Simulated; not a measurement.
**TePt: interstitial H**

Aim: put interstitial H into a supercell of TePt (R-3m host), relax it, and see where its spin, its levels and any extra charge sit.

The COD entry's cell or inner coordinates are ideal or old and differ from later refinements, so a difference from it is no clean test against experiment.

Method: DFT PBE, scalar-relativistic, plane waves, PAW.

**1. The system as given**

The structure is trigonal, space group R-3m (No. 166). The conventional cell has a = 3.963 Å, b = 3.963 Å, c = 19.983 Å, α = 90.00°, β = 90.00°, γ = 120.00°. Te (site symmetry 3m) is surrounded by 3 Pt at 2.59 Å. Pt (site symmetry 3m) has 3 Te at 2.59 Å and 3 Pt at 2.72 Å in its first shell of neighbours.

As a file:

```
Te Pt
1.0
     3.96313    6.86435    0.00000
     0.00000   -2.28811  -13.32207
   -11.88940    6.86435    0.00000
Te Pt
32 32
Direct
  0.77575 0.10300 0.92525
  0.27575 0.10300 0.92525
  0.52575 0.10300 0.67525
  0.40075 0.60300 0.80025
  0.02575 0.10300 0.67525
  0.90075 0.60300 0.80025
  0.27575 0.10300 0.42525
  0.15075 0.60300 0.55025
  0.77575 0.10300 0.42525
  0.65075 0.60300 0.55025
  0.02575 0.10300 0.17525
  0.90075 0.60300 0.30025
  0.52575 0.10300 0.17525
  0.40075 0.60300 0.30025
  0.65075 0.60300 0.05025
  0.15075 0.60300 0.05025
  0.84925 0.39700 0.94975
  0.34925 0.39700 0.94975
  0.59925 0.39700 0.69975
  0.47425 0.89700 0.82475
  0.09925 0.39700 0.69975
  0.97425 0.89700 0.82475
  0.34925 0.39700 0.44975
  0.22425 0.89700 0.57475
  0.84925 0.39700 0.44975
  0.72425 0.89700 0.57475
  0.09925 0.39700 0.19975
  0.97425 0.89700 0.32475
  0.59925 0.39700 0.19975
  0.47425 0.89700 0.32475
  0.72425 0.89700 0.07475
  0.22425 0.89700 0.07475
  0.67362 0.69450 0.89121
  0.17363 0.69450 0.89121
  0.42363 0.69450 0.64121
  0.29863 0.19450 0.76621
  0.92362 0.69450 0.64121
  0.79862 0.19450 0.76621
  0.17363 0.69450 0.39121
  0.04863 0.19450 0.51621
  0.67362 0.69450 0.39121
  0.54862 0.19450 0.51621
  0.92362 0.69450 0.14121
  0.79862 0.19450 0.26621
  0.42362 0.69450 0.14121
  0.29862 0.19450 0.26621
  0.54862 0.19450 0.01621
  0.04862 0.19450 0.01621
  0.95137 0.80550 0.98379
  0.45137 0.80550 0.98379
  0.70138 0.80550 0.73379
  0.57638 0.30550 0.85879
  0.20137 0.80550 0.73379
  0.07637 0.30550 0.85879
  0.45137 0.80550 0.48379
  0.32637 0.30550 0.60879
  0.95138 0.80550 0.48379
  0.82638 0.30550 0.60879
  0.20137 0.80550 0.23379
  0.07637 0.30550 0.35879
  0.70138 0.80550 0.23379
  0.57638 0.30550 0.35879
  0.82638 0.30550 0.10879
  0.32638 0.30550 0.10879
```

The runs take a perfect supercell of 64 atoms; the defect goes to fractional position (0.333, 0.416, 0.833).

**2. The perfect supercell**

Contents of input.yaml:

```yaml
crystal:
  lattice:
    - [3.963132, 6.864345, 0.0]
    - [0.0, -2.288115, -13.322067]
    - [-11.889397, 6.864346, 0.0]
  atoms:
    - { symbol: Te, position: [0.77575, 0.103, 0.92525] }
    - { symbol: Te, position: [0.27575, 0.103, 0.92525] }
    - { symbol: Te, position: [0.52575, 0.103, 0.67525] }
    - { symbol: Te, position: [0.40075, 0.603, 0.80025] }
    - { symbol: Te, position: [0.02575, 0.103, 0.67525] }
    - { symbol: Te, position: [0.90075, 0.603, 0.80025] }
    - { symbol: Te, position: [0.27575, 0.103, 0.42525] }
    - { symbol: Te, position: [0.15075, 0.603, 0.55025] }
    - { symbol: Te, position: [0.77575, 0.103, 0.42525] }
    - { symbol: Te, position: [0.65075, 0.603, 0.55025] }
    - { symbol: Te, position: [0.02575, 0.103, 0.17525] }
    - { symbol: Te, position: [0.90075, 0.603, 0.30025] }
    - { symbol: Te, position: [0.52575, 0.103, 0.17525] }
    - { symbol: Te, position: [0.40075, 0.603, 0.30025] }
    - { symbol: Te, position: [0.65075, 0.603, 0.05025] }
    - { symbol: Te, position: [0.15075, 0.603, 0.05025] }
    - { symbol: Te, position: [0.84925, 0.397, 0.94975] }
    - { symbol: Te, position: [0.34925, 0.397, 0.94975] }
    - { symbol: Te, position: [0.59925, 0.397, 0.69975] }
    - { symbol: Te, position: [0.47425, 0.897, 0.82475] }
    - { symbol: Te, position: [0.09925, 0.397, 0.69975] }
    - { symbol: Te, position: [0.97425, 0.897, 0.82475] }
    - { symbol: Te, position: [0.34925, 0.397, 0.44975] }
    - { symbol: Te, position: [0.22425, 0.897, 0.57475] }
    - { symbol: Te, position: [0.84925, 0.397, 0.44975] }
    - { symbol: Te, position: [0.72425, 0.897, 0.57475] }
    - { symbol: Te, position: [0.09925, 0.397, 0.19975] }
    - { symbol: Te, position: [0.97425, 0.897, 0.32475] }
    - { symbol: Te, position: [0.59925, 0.397, 0.19975] }
    - { symbol: Te, position: [0.47425, 0.897, 0.32475] }
    - { symbol: Te, position: [0.72425, 0.897, 0.07475] }
    - { symbol: Te, position: [0.22425, 0.897, 0.07475] }
    - { symbol: Pt, position: [0.673625, 0.694499, 0.891208] }
    - { symbol: Pt, position: [0.173625, 0.694499, 0.891208] }
    - { symbol: Pt, position: [0.423625, 0.694499, 0.641208] }
    - { symbol: Pt, position: [0.298625, 0.194499, 0.766208] }
    - { symbol: Pt, position: [0.923625, 0.694499, 0.641208] }
    - { symbol: Pt, position: [0.798625, 0.194499, 0.766208] }
    - { symbol: Pt, position: [0.173625, 0.694499, 0.391208] }
    - { symbol: Pt, position: [0.048625, 0.194499, 0.516208] }
    - { symbol: Pt, position: [0.673625, 0.694499, 0.391208] }
    - { symbol: Pt, position: [0.548625, 0.194499, 0.516208] }
    - { symbol: Pt, position: [0.923625, 0.694499, 0.141208] }
    - { symbol: Pt, position: [0.798625, 0.194499, 0.266208] }
    - { symbol: Pt, position: [0.423625, 0.694499, 0.141208] }
    - { symbol: Pt, position: [0.298625, 0.194499, 0.266208] }
    - { symbol: Pt, position: [0.548625, 0.194499, 0.016208] }
    - { symbol: Pt, position: [0.048625, 0.194499, 0.016208] }
    - { symbol: Pt, position: [0.951375, 0.805501, 0.983792] }
    - { symbol: Pt, position: [0.451375, 0.805501, 0.983792] }
    - { symbol: Pt, position: [0.701375, 0.805501, 0.733792] }
    - { symbol: Pt, position: [0.576375, 0.305501, 0.858792] }
    - { symbol: Pt, position: [0.201375, 0.805501, 0.733792] }
    - { symbol: Pt, position: [0.076375, 0.305501, 0.858792] }
    - { symbol: Pt, position: [0.451375, 0.805501, 0.483792] }
    - { symbol: Pt, position: [0.326375, 0.305501, 0.608792] }
    - { symbol: Pt, position: [0.951375, 0.805501, 0.483792] }
    - { symbol: Pt, position: [0.826375, 0.305501, 0.608792] }
    - { symbol: Pt, position: [0.201375, 0.805501, 0.233792] }
    - { symbol: Pt, position: [0.076375, 0.305501, 0.358792] }
    - { symbol: Pt, position: [0.701375, 0.805501, 0.233792] }
    - { symbol: Pt, position: [0.576375, 0.305501, 0.358792] }
    - { symbol: Pt, position: [0.826375, 0.305501, 0.108792] }
    - { symbol: Pt, position: [0.326375, 0.305501, 0.108792] }
basis:
  ecutwfc: 420
  fft_grid_basis: typed
kpoints:
  mp_grid: { grid: [2, 1, 1] }
hamiltonian:
  xc: pbe
  pseudopotentials: { kind: paw }
scf:
  occupations: { method: gaussian, width: 0.05 }
output:
  forces: true
  stress: false
  eigenvalues: true
  bader: false
  write_density: true
  volumetric_format: npy
```

On the command line:

```
$ dft run input.yaml --threads 8 --pin off --max-ram 16384MiB --backend cpu --events-out ev --progress --plain --runs-dir out
```

What it wrote, cut to the lines that bear on the results:

```text
Warning: RAYON_NUM_THREADS=8 ignored (pool sized by the plan → 8); use --threads N
[...]
Pseudopotentials: kind: paw
Pseudopotential: Te, paw, valence charge 16, recommended cutoff 420 eV (normal), Te.paw
Pseudopotential: Pt, paw, valence charge 18, recommended cutoff 420 eV (normal), Pt.paw
Functional definition: PBE
[...]
Crystal: 64 atoms, lattice volume = 1449.670 Å³
Basis set: ecut = 420 eV, 28355 PW (Γ), exchange–correlation on 108×192×192 points (8 copies of the dense FFT grid, shifted against one another)
Bands: 653, of which v1, the nominal top of the filled ones, is band 544 counted from 1 (543 counted from 0)
Symmetry: 32 space group operations
[...]
SCF converged after 8 iterations
Free energy (F): -624116.186676 eV
[...]
E sigma→0 (E₀):  -624116.161880 eV
Entropy (-TS):   -0.049593 eV (-0.775 meV/atom)
Fermi energy:    14.567807 eV
[...]
--- Forces (eV/Å), atoms counted from 1 ---
  atom   1  Te     0.08467010    -0.10850858     0.30702696
  atom   2  Te     0.08467010    -0.10850858     0.30702696
  atom   3  Te     0.08467010    -0.10850858     0.30702696
  atom   4  Te     0.08467010    -0.10850858     0.30702696
  atom   5  Te     0.08467010    -0.10850858     0.30702696
  atom   6  Te     0.08467010    -0.10850858     0.30702696
  atom   7  Te     0.08467010    -0.10850858     0.30702696
  atom   8  Te     0.08467010    -0.10850858     0.30702696
[...]
--- Band table (eV) ---
[...]
```

It took 66 s on 8 threads of Arm Neoverse N1, shared host; peak memory 7.2 GiB.

**3. Relaxing the defect cell**

Atoms within 3.2 Å of the site are nudged at random by about 0.03 Å, and the nearest get small starting moments, so that symmetry and spin can break.

Changes to input.yaml since step 2:

```diff
@@ -9,3 +9,3 @@
     - { symbol: Te, position: [0.52575, 0.103, 0.67525] }
-    - { symbol: Te, position: [0.40075, 0.603, 0.80025] }
+    - { symbol: Te, position: [0.4014846272, 0.6024678396, 0.798471925], spin: 0.5 }
     - { symbol: Te, position: [0.02575, 0.103, 0.67525] }
@@ -23,6 +23,6 @@
     - { symbol: Te, position: [0.84925, 0.397, 0.94975] }
-    - { symbol: Te, position: [0.34925, 0.397, 0.94975] }
-    - { symbol: Te, position: [0.59925, 0.397, 0.69975] }
+    - { symbol: Te, position: [0.3492340322, 0.3962993331, 0.9501736187], spin: 0.5 }
+    - { symbol: Te, position: [0.593544645, 0.391980768, 0.7029945154] }
     - { symbol: Te, position: [0.47425, 0.897, 0.82475] }
-    - { symbol: Te, position: [0.09925, 0.397, 0.69975] }
+    - { symbol: Te, position: [0.0998457717, 0.3971433536, 0.7006828831], spin: 0.5 }
     - { symbol: Te, position: [0.97425, 0.897, 0.82475] }
@@ -41,3 +41,3 @@
     - { symbol: Pt, position: [0.423625, 0.694499, 0.641208] }
-    - { symbol: Pt, position: [0.298625, 0.194499, 0.766208] }
+    - { symbol: Pt, position: [0.3025640997, 0.1945249451, 0.7680282] }
     - { symbol: Pt, position: [0.923625, 0.694499, 0.641208] }
@@ -57,5 +57,5 @@
     - { symbol: Pt, position: [0.701375, 0.805501, 0.733792] }
-    - { symbol: Pt, position: [0.576375, 0.305501, 0.858792] }
+    - { symbol: Pt, position: [0.5841616389, 0.3058318084, 0.8604568862], spin: 0.5 }
     - { symbol: Pt, position: [0.201375, 0.805501, 0.733792] }
-    - { symbol: Pt, position: [0.076375, 0.305501, 0.858792] }
+    - { symbol: Pt, position: [0.0787679468, 0.3072336886, 0.8627849621], spin: 0.5 }
     - { symbol: Pt, position: [0.451375, 0.805501, 0.483792] }
@@ -70,2 +70,5 @@
     - { symbol: Pt, position: [0.326375, 0.305501, 0.108792] }
+    - { symbol: H, position: [0.3286589706, 0.417493616, 0.8371493655], spin: 0.5 }
+magnetization:
+  spin_polarized: true
 basis:
@@ -83,5 +86,10 @@
   stress: false
-  eigenvalues: true
+  eigenvalues: false
   bader: false
-  write_density: true
+  write_density: false
   volumetric_format: npy
+  populations: true
+relax:
+  adjacent_minimum: "off"
+  max_steps: 30
+  f_tol: 0.05
```

On the command line:

```
$ dft run input.yaml --threads 8 --pin off --max-ram 16384MiB --backend cpu --events-out ev --progress --plain --runs-dir out
```

What it wrote:

```text
settings of this run that can trade accuracy for cost: output.eigenvalues: false. Do not mix this run's numbers with those of runs without the same settings; the input reference describes each key
Warning: RAYON_NUM_THREADS=8 ignored (pool sized by the plan → 8); use --threads N
Engine: dft, aarch64-unknown-linux-gnu
[... 3 set-up lines as earlier in the session ...]
Pseudopotential: H, paw, valence charge 1, recommended cutoff 420 eV (normal), H.paw
[... 1 set-up line as earlier in the session ...]
  parameter kappa = 0.804
  parameter beta = 0.06672455060314922
  exchange = pbe_x(kappa = kappa, mu = beta*pi^2/3)
  correlation = pbe_c(beta = beta)
Crystal: 65 atoms, lattice volume = 1449.670 Å³
Basis set: ecut = 420 eV, 28355 PW (Γ), exchange–correlation on 108×192×192 points (8 copies of the dense FFT grid, shifted against one another)
Bands: 656, of which v1, the nominal top of the filled ones, is band 545 counted from 1 (544 counted from 0)
Symmetry: 1 space group operations
Space group: P1 (ITA 1), of the structure as read, at distance tolerance 1.1e-4 Å
Magnetic group: BNS 1.1 (UNI 1), of the structure as read, at distance tolerance 1.1e-4 Å
k-points: 2
Non-local potential: Te, projectors of the file, l = 0: 2, l = 1: 2, l = 2: 2, l = 3: 2
Non-local potential: Pt, projectors of the file, l = 0: 3, l = 1: 2, l = 2: 2, l = 3: 1
Non-local potential: H, projectors of the file, l = 0: 2, l = 1: 1
PAW form: soft (Blöchl's): semilocal exchange-correlation on the pseudo side does not see the compensation charge
PAW one-centre angular grid: Te, 590 points (default); XC on 64 Gauss nodes
PAW one-centre angular grid: Pt, 590 points (default); XC on 64 Gauss nodes
PAW one-centre angular grid: H, 110 points (default); XC on 64 Gauss nodes
Initial density: superposition of atomic densities (chi_scale 0.1, normalization cell)
Starting moments: Σ|m| = 3 μB on 6 of 65 sites
Initial wavefunctions: pseudopotential atomic-orbital guess
Functional: x = pbe(κ = 0.804, μ = 0.2195149727645171), c = pbe(β = 0.06672455060314922)
SCF iter   1: F=—  HF=-624138.104996 eV  |F-HF|=—  |Δ(HF+E_count)|=         —  Δρ=2.90e-2 (↑2.90e-2 ↓2.88e-2)  dr2=3.60e1  dr2_m=1.85e-1  M=0.699 μB ∫|m|=1.204 μB  β_m=0.30  ethr=3.10e-3  ⟨swp⟩=6.0  Hψ=9601  notcnv=0  defer=18
Mixer restart at iter 1: flushing history
preconditioner: auto → Kerker (q_TF=auto, 2.601 Å⁻¹)  [metal: Δε(μ)=0.018 eV  Ē_g=8.717 eV  σ=0.050 eV  W_gap=0.20  n_scr=434 (ndim 8)  ℏωp=22.1 eV  f_vac=0.009  D(μ)=32.42/eV (n_scr^D=206)]
spin=Collinear: Kerker preconditioning applied to the charge; magnetization (m = ρ↑ − ρ↓) channel mixes plain (no charge-response kernel on spin).
SCF iter   2: F=—  HF=-624132.816073 eV  |F-HF|=—  |Δ(HF+E_count)|=    5.29e0  Δρ=1.87e-2 (↑1.87e-2 ↓1.86e-2)  dr2=1.34e1  dr2_m=1.15e-1  M=0.581 μB ∫|m|=0.997 μB  β_m=0.51  ethr=3.10e-3  ⟨swp⟩=2.0  Hψ=3058  notcnv=0  defer=377
SCF iter   3: F=—  HF=-624130.393733 eV  |F-HF|=—  |Δ(HF+E_count)|=    2.42e0  Δρ=5.63e-3 (↑5.63e-3 ↓5.60e-3)  dr2=2.91e0  dr2_m=2.25e-2  M=0.312 μB ∫|m|=0.538 μB  β_m=0.76  ethr=1.23e-3  ⟨swp⟩=2.0  Hψ=3537  notcnv=0  defer=401
SCF iter   4: F=—  HF=-624130.059621 eV  |F-HF|=—  |Δ(HF+E_count)|=   3.34e-1  Δρ=1.45e-3 (↑1.45e-3 ↓1.39e-3)  dr2=3.23e-1  dr2_m=7.83e-4  M=0.080 μB ∫|m|=0.150 μB  β_m=0.85  ethr=2.67e-4  ⟨swp⟩=2.2  Hψ=3286  notcnv=0  defer=401
SCF iter   5: F=—  HF=-624130.014334 eV  |F-HF|=—  |Δ(HF+E_count)|=   4.53e-2  Δρ=5.78e-4 (↑5.73e-4 ↓5.78e-4)  dr2=5.85e-2  dr2_m=3.92e-5  M=0.010 μB ∫|m|=0.029 μB  β_m=0.90  ethr=2.97e-5  ⟨swp⟩=2.0  Hψ=3566  notcnv=0  defer=401
SCF iter   6: F=—  HF=-624130.011508 eV  |F-HF|=—  |Δ(HF+E_count)|=         —  Δρ=3.83e-4 (↑3.83e-4 ↓3.81e-4)  dr2=1.85e-2  dr2_m=2.48e-5  M=-0.000 μB ∫|m|=0.009 μB  β_m=0.90  ethr=5.37e-6  ⟨swp⟩=2.0  Hψ=4611  notcnv=0  defer=401
[... 154 lines left out ...]
    - { symbol: Pt, position: [0.9217299774911728, 0.6924203841533817, 0.13870840388297087] }
    - { symbol: Pt, position: [0.7956213996555312, 0.19287634080405183, 0.26679732791722466] }
    - { symbol: Pt, position: [0.4211757291769628, 0.6935347095308161, 0.1378519823507166] }
    - { symbol: Pt, position: [0.29440460137027197, 0.19064443534471362, 0.2686306868174588] }
    - { symbol: Pt, position: [0.5451043849907776, 0.19187625390280583, 0.01720506997348544] }
    - { symbol: Pt, position: [0.045384604504730267, 0.1919126136084616, 0.01697191608425621] }
    - { symbol: Pt, position: [0.9532956186014687, 0.8058362902169561, 0.9847957159383067] }
    - { symbol: Pt, position: [0.4531327758194166, 0.807306470933146, 0.9838570102757741] }
    - { symbol: Pt, position: [0.703562999478637, 0.8052836209351132, 0.732427614375637] }
    - { symbol: Pt, position: [0.577403100493536, 0.3018701145513132, 0.8599172561732866] }
    - { symbol: Pt, position: [0.20393452976229795, 0.8052946609566699, 0.7319523988779933] }
    - { symbol: Pt, position: [0.07534252219181134, 0.30148982830610027, 0.8599041140683744] }
    - { symbol: Pt, position: [0.45437536068636697, 0.8068147119703155, 0.4806997711375416] }
    - { symbol: Pt, position: [0.32758155879906625, 0.3039622802943338, 0.6115214311503514] }
    - { symbol: Pt, position: [0.9532853636648363, 0.8044049655693769, 0.4828168697813199] }
    - { symbol: Pt, position: [0.8270531117856346, 0.3049108384607348, 0.6103349861983377] }
    - { symbol: Pt, position: [0.20274217766398986, 0.8049285466264294, 0.23298311286861542] }
    - { symbol: Pt, position: [0.0765809921599607, 0.3039189609877509, 0.36167947510536697] }
    - { symbol: Pt, position: [0.7029021480545012, 0.8047664961554275, 0.2326657457646228] }
    - { symbol: Pt, position: [0.5764984954386194, 0.30343461520141823, 0.36126059436739194] }
    - { symbol: Pt, position: [0.8268511812853676, 0.3036143295444668, 0.11149264063843148] }
    - { symbol: Pt, position: [0.3262811457979657, 0.30217434841026053, 0.11646289910922206] }
    - { symbol: H, position: [0.3735231095496308, 0.49756294427032804, 0.8706203980375734] }
--- Löwdin populations: 65 sites ---
  site symbol       q [e]    m [muB]
     0     Te     15.8935     0.0000
     1     Te     15.9057    -0.0000
     2     Te     15.9035    -0.0000
     3     Te     15.7524     0.0000
     4     Te     15.9091    -0.0000
     5     Te     15.9144     0.0000
     6     Te     15.8930     0.0000
     7     Te     15.9084     0.0000
     8     Te     15.8969    -0.0000
     9     Te     15.9078     0.0000
    10     Te     15.8910    -0.0000
    11     Te     15.8824    -0.0000
    12     Te     15.8843    -0.0000
    13     Te     15.8846     0.0000
    14     Te     15.9199    -0.0000
    15     Te     15.9215    -0.0000
    16     Te     15.9139    -0.0000
    17     Te     15.7705    -0.0000
    18     Te     15.9226    -0.0000
    19     Te     15.9040     0.0000
    20     Te     15.9202     0.0000
    21     Te     15.8933    -0.0000
    22     Te     15.8863    -0.0000
    23     Te     15.8836    -0.0000
    24     Te     15.8820    -0.0000
    25     Te     15.8901    -0.0000
    26     Te     15.9094    -0.0000
    27     Te     15.8989     0.0000
    28     Te     15.9100    -0.0000
    29     Te     15.8935    -0.0000
    30     Te     15.9097     0.0000
    31     Te     15.9024     0.0000
    32     Pt     17.8978    -0.0000
    33     Pt     17.8999    -0.0000
    34     Pt     17.9186     0.0000
    35     Pt     17.9001    -0.0000
    36     Pt     17.8942     0.0000
    37     Pt     17.8922    -0.0000
    38     Pt     17.8894    -0.0000
    39     Pt     17.8921    -0.0000
    40     Pt     17.8918     0.0000
    41     Pt     17.8958     0.0000
    42     Pt     17.8895    -0.0000
    43     Pt     17.8913    -0.0000
    44     Pt     17.8864    -0.0000
    45     Pt     17.8869     0.0000
    46     Pt     17.8920     0.0000
    47     Pt     17.8917     0.0000
    48     Pt     17.8922     0.0000
    49     Pt     17.9003     0.0000
    50     Pt     17.8918    -0.0000
    51     Pt     17.8992     0.0000
    52     Pt     17.8923    -0.0000
    53     Pt     17.8975    -0.0000
    54     Pt     17.8861    -0.0000
    55     Pt     17.8863     0.0000
    56     Pt     17.8913    -0.0000
    57     Pt     17.8880    -0.0000
    58     Pt     17.8964    -0.0000
    59     Pt     17.8929    -0.0000
    60     Pt     17.8924     0.0000
    61     Pt     17.8898    -0.0000
    62     Pt     17.8942    -0.0000
    63     Pt     17.9176    -0.0000
    64      H      1.0752    -0.0000
  spilling = 0.006197 (of n_electrons = 1089.000000)
settings of this run that can trade accuracy for cost: output.eigenvalues: false. Do not mix this run's numbers with those of runs without the same settings; the input reference describes each key
```

Wall time 24 min (8 threads of Arm Neoverse N1, shared host); peak memory 10 GiB.

```tsv
step	energy from step 1 (eV)	largest force component (eV/Å)
1	0.000	2.067
2	-0.626	0.619
3	-0.889	0.669
4	-1.048	0.675
5	-1.186	0.450
6	-1.261	0.289
7	-1.309	0.197
8	-1.289	0.205
9	-1.324	0.029
10	-1.319	0.085
11	-1.326	0.021
```

[end of part 1 of 3]
